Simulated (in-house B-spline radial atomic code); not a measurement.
**Cm⁷⁸⁺: excited configurations**

Wanted: excitation energies of Cm⁷⁸⁺ as differences of total energies (ΔSCF).

The numbers are computed with in-house B-spline radial atomic code version 1 (Dirac-Hartree-Fock, average of configuration, Fermi nucleus, basis-set limit), except any that are marked as measured or tabulated.

## 1. What is computed

```
element       : curium (Z = 96)
charge        : +78
electrons     : 18
configuration : [Ne] 3s2 3p6
Hamiltonian   : Dirac-Coulomb
nucleus       : Fermi, rms radius 5.815 fm
```

Outer shells as boxes (Hund's rule):

[Ne] 3s2 3p6
```
[Ne] core
3s [↑↓]
3p [↑↓][↑↓][↑↓]
```

Settings of the run:

```ini
Z = 96
electrons = 18.0
configuration = [Ne] 3s2 3p6
hamiltonian = dirac
method = hf
spin_polarised = False
nucleus = fermi
rms_radius = 5.815319278795736
mass_number = 247
atomic_mass = 247.070352678
speed_of_light = 137.035999084
```

The reference is known from an earlier run: -23647.982198 hartree in all. Up to eight levels, counted from the top:

```
orbital  occupation  energy (eV)  <r> (bohr)
  1s1/2           2    -136234.8     0.01280
  2s1/2           2     -31538.9     0.05245
  2p1/2           2     -30726.3     0.04222
  2p3/2           4     -25905.6     0.05267
  3s1/2           2     -12386.9      0.1306
  3p1/2           2     -12056.5      0.1217
  3p3/2           4     -10771.7      0.1377
```

## 2. Configuration [Ne] 3s2 3p5 6d1

The settings differ from step 1 so:

```diff
@@ -2,3 +2,3 @@
 electrons = 18.0
-configuration = [Ne] 3s2 3p6
+configuration = [Ne] 3s2 3p5 6d1
 hamiltonian = dirac
```

Main fields of the result record, rounded:

```text
status: converged
iterations: 7
energy [hartree]: {"total": -23326.796872, "kinetic": 30818.4948129, "nuclear": -55918.9441824, "coulomb": 2012.71627118, "exact_exchange": -239.063773655}
breit [hartree]: {"gaunt": 40.01554, "retardation": -3.686058, "frequency_dependence": -1.144137}
qed [hartree]: {"self_energy": 40.3385, "uehling": -10.8257, "wichmann_kroll": 0.6037187}
recoil [hartree]: 0.03480501
total_with_corrections [hartree]: -23261.4602037
orbitals [hartree, bohr; first row names the columns]:
  - ["name", "occ", "eps", "<r>"]
  - ["1s1/2", 2.0, -5014.4681, 0.012803]
  - ["2s1/2", 2.0, -1165.3906, 0.052408]
  - ["2p1/2", 2.0, -1135.7643, 0.042218]
  - ["2p3/2", 4.0, -958.29015, 0.052665]
  - ["3s1/2", 2.0, -459.18977, 0.13027]
  - ["3p1/2", 1.6667, -447.6656, 0.12128]
  - ["3p3/2", 3.3333, -400.16666, 0.13716]
  - ["6d3/2", 0.4, -91.039531, 0.61167]
  - ["6d5/2", 0.6, -89.906832, 0.62005]
sum_r [bohr^k]: {"-1": 582.6941, "1": 1.962098, "2": 0.5955782}
energy_minus_base [hartree]: 321.185326
energy_minus_base_with_corrections [hartree]: 320.451111
```

Wall time 0.39 s (1 thread, shared host).

energy_minus_base is the energy less that of the reference run.

## 3. Configuration [He] 2s2 2p5 3s2 3p6 3d1

The settings differ from step 2 so:

```diff
@@ -2,3 +2,3 @@
 electrons = 18.0
-configuration = [Ne] 3s2 3p5 6d1
+configuration = [He] 2s2 2p5 3s2 3p6 3d1
 hamiltonian = dirac
```

Results of the run:

```text
status: converged
iterations: 7
energy [hartree]: {"total": -23016.3596423, "kinetic": 30383.3601045, "nuclear": -55172.3761288, "coulomb": 1999.47089263, "exact_exchange": -226.814510666}
breit [hartree]: {"gaunt": 37.85103, "retardation": -3.485995, "frequency_dependence": -1.027804}
qed [hartree]: {"self_energy": 40.15292, "uehling": -10.80633, "wichmann_kroll": 0.6021499}
recoil [hartree]: 0.03491593
total_with_corrections [hartree]: -22953.0387502
orbitals [hartree, bohr; first row names the columns]:
  - ["name", "occ", "eps", "<r>"]
  - ["1s1/2", 2.0, -5021.0152, 0.012798]
  - ["2s1/2", 2.0, -1165.4544, 0.052298]
  - ["2p1/2", 1.6667, -1138.1293, 0.042196]
  - ["2p3/2", 3.3333, -959.67392, 0.052644]
  - ["3s1/2", 2.0, -457.14351, 0.13015]
  - ["3p1/2", 2.0, -445.38318, 0.12101]
  - ["3p3/2", 4.0, -397.6988, 0.13695]
  - ["3d3/2", 0.4, -385.17313, 0.11623]
  - ["3d5/2", 0.6, -375.08524, 0.12097]
sum_r [bohr^k]: {"-1": 574.9172, "1": 1.545164, "2": 0.1990059}
energy_minus_base [hartree]: 631.622556
energy_minus_base_with_corrections [hartree]: 628.872564
```

It took 0.35 s on 1 thread, shared host.

## 4. Run with [He] 2s2 2p5 3s2 3p6 5f1

The settings differ from step 3 so:

```diff
@@ -2,3 +2,3 @@
 electrons = 18.0
-configuration = [He] 2s2 2p5 3s2 3p6 3d1
+configuration = [He] 2s2 2p5 3s2 3p6 5f1
 hamiltonian = dirac
```

Results of the run:

```text
status: converged
iterations: 7
energy [hartree]: {"total": -22765.0026525, "kinetic": 30125.5060079, "nuclear": -54580.9878891, "coulomb": 1913.65416763, "exact_exchange": -223.174938918}
breit [hartree]: {"gaunt": 37.51912, "retardation": -3.421844, "frequency_dependence": -1.026791}
qed [hartree]: {"self_energy": 40.16175, "uehling": -10.81127, "wichmann_kroll": 0.6024221}
recoil [hartree]: 0.03494434
total_with_corrections [hartree]: -22701.9443172
orbitals [hartree, bohr; first row names the columns]:
  - ["name", "occ", "eps", "<r>"]
  - ["1s1/2", 2.0, -5027.2584, 0.012798]
  - ["2s1/2", 2.0, -1171.2589, 0.052266]
  - ["2p1/2", 1.6667, -1144.0782, 0.042168]
  - ["2p3/2", 3.3333, -965.43, 0.052593]
  - ["3s1/2", 2.0, -460.83764, 0.12976]
  - ["3p1/2", 2.0, -449.2309, 0.1206]
  - ["3p3/2", 4.0, -401.18816, 0.13643]
  - ["5f5/2", 0.42857, -128.17819, 0.38455]
  - ["5f7/2", 0.57143, -127.3451, 0.38795]
sum_r [bohr^k]: {"-1": 568.757, "1": 1.808657, "2": 0.3514055}
energy_minus_base [hartree]: 882.979545
energy_minus_base_with_corrections [hartree]: 879.966998
```

It took 0.38 s on 1 thread, shared host.

## 5. Configuration [He] 2s2 2p5 3s2 3p6 5s1

The settings differ from step 4 so:

```diff
@@ -2,3 +2,3 @@
 electrons = 18.0
-configuration = [He] 2s2 2p5 3s2 3p6 5f1
+configuration = [He] 2s2 2p5 3s2 3p6 5s1
 hamiltonian = dirac
```

Results of the run:

```text
status: converged
iterations: 7
energy [hartree]: {"total": -22784.0472751, "kinetic": 30176.786594, "nuclear": -54650.4766536, "coulomb": 1913.15610202, "exact_exchange": -223.513317491}
breit [hartree]: {"gaunt": 37.6356, "retardation": -3.438646, "frequency_dependence": -1.025351}
qed [hartree]: {"self_energy": 40.29031, "uehling": -10.84619, "wichmann_kroll": 0.6042422}
recoil [hartree]: 0.03494338
total_with_corrections [hartree]: -22720.7923687
orbitals [hartree, bohr; first row names the columns]:
  - ["name", "occ", "eps", "<r>"]
  - ["1s1/2", 2.0, -5026.9963, 0.012798]
  - ["2s1/2", 2.0, -1171.3165, 0.052269]
  - ["2p1/2", 1.6667, -1144.0432, 0.042173]
  - ["2p3/2", 3.3333, -965.45313, 0.0526]
  - ["3s1/2", 2.0, -461.02655, 0.12974]
  - ["3p1/2", 2.0, -449.37178, 0.1206]
  - ["3p3/2", 4.0, -401.32993, 0.13643]
  - ["5s1/2", 1.0, -146.74675, 0.40301]
sum_r [bohr^k]: {"-1": 569.4816, "1": 1.825162, "2": 0.3639001}
energy_minus_base [hartree]: 863.934923
energy_minus_base_with_corrections [hartree]: 861.118946
```

It took 0.26 s on 1 thread, shared host.

## 6. Configuration [Ne] 3s2 3p5 7f1

The settings differ from step 5 so:

```diff
@@ -2,3 +2,3 @@
 electrons = 18.0
-configuration = [He] 2s2 2p5 3s2 3p6 5s1
+configuration = [Ne] 3s2 3p5 7f1
 hamiltonian = dirac
```

Results of the run:

```text
status: converged
iterations: 7
energy [hartree]: {"total": -23301.2480554, "kinetic": 30791.1942182, "nuclear": -55856.6315882, "coulomb": 2003.1185329, "exact_exchange": -238.929218271}
breit [hartree]: {"gaunt": 39.97701, "retardation": -3.676868, "frequency_dependence": -1.143838}
qed [hartree]: {"self_energy": 40.33778, "uehling": -10.82601, "wichmann_kroll": 0.6037354}
recoil [hartree]: 0.03482095
total_with_corrections [hartree]: -23235.941419
orbitals [hartree, bohr; first row names the columns]:
  - ["name", "occ", "eps", "<r>"]
  - ["1s1/2", 2.0, -5015.1212, 0.012803]
  - ["2s1/2", 2.0, -1165.9842, 0.052405]
  - ["2p1/2", 2.0, -1136.3755, 0.042215]
  - ["2p3/2", 4.0, -958.8818, 0.052662]
  - ["3s1/2", 2.0, -459.67278, 0.13026]
  - ["3p1/2", 1.6667, -448.15902, 0.12126]
  - ["3p3/2", 3.3333, -400.64449, 0.13714]
  - ["7f5/2", 0.42857, -64.98279, 0.83418]
  - ["7f7/2", 0.57143, -64.681875, 0.83861]
sum_r [bohr^k]: {"-1": 582.0451, "1": 2.181957, "2": 0.9575841}
energy_minus_base [hartree]: 346.734142
energy_minus_base_with_corrections [hartree]: 345.969896
```

It took 0.4 s on 1 thread, shared host.

## 7. All configurations in order

| net move | configuration | energy above the reference (eV) | with Breit, QED, recoil (eV) | largest <r> (bohr) |
| --- | --- | --- | --- | --- |
| 3p → 6d | [Ne] 3s2 3p5 6d1 | 8739.90 | 8719.92 | 0.620 |
| 3p → 7f | [Ne] 3s2 3p5 7f1 | 9435.12 | 9414.32 | 0.839 |
| 2p → 3d | [He] 2s2 2p5 3s2 3p6 3d1 | 17187.3 | 17112.5 | 0.137 |
| 2p → 5s | [He] 2s2 2p5 3s2 3p6 5s1 | 23508.9 | 23432.2 | 0.403 |
| 2p → 5f | [He] 2s2 2p5 3s2 3p6 5f1 | 24027.1 | 23945.1 | 0.388 |

Quantum defects of the promoted electron, δ = n − ζ/√(−2ε) with ζ = 79 and ε its orbital energy in hartree:

| promotion | δ |
| --- | --- |
| 3p → 6d | 0.123 |
| 3p → 7f | 0.061 |
| 2p → 5s | 0.389 |
| 2p → 5f | 0.057 |

What this shows: The energies run from 8739.90 eV (3p → 6d) to 24027.1 eV (2p → 5f). 3 of them lie more than 2 % above the ionisation threshold that Koopmans' theorem gives (10771.7 eV), where such states can decay by emitting an electron. Of those tabulated, the defect is largest for 5s (0.39) and least for 5f (0.06); at this charge much of the defect is relativistic. These are averages over configurations, without correlation, not spectroscopic levels.
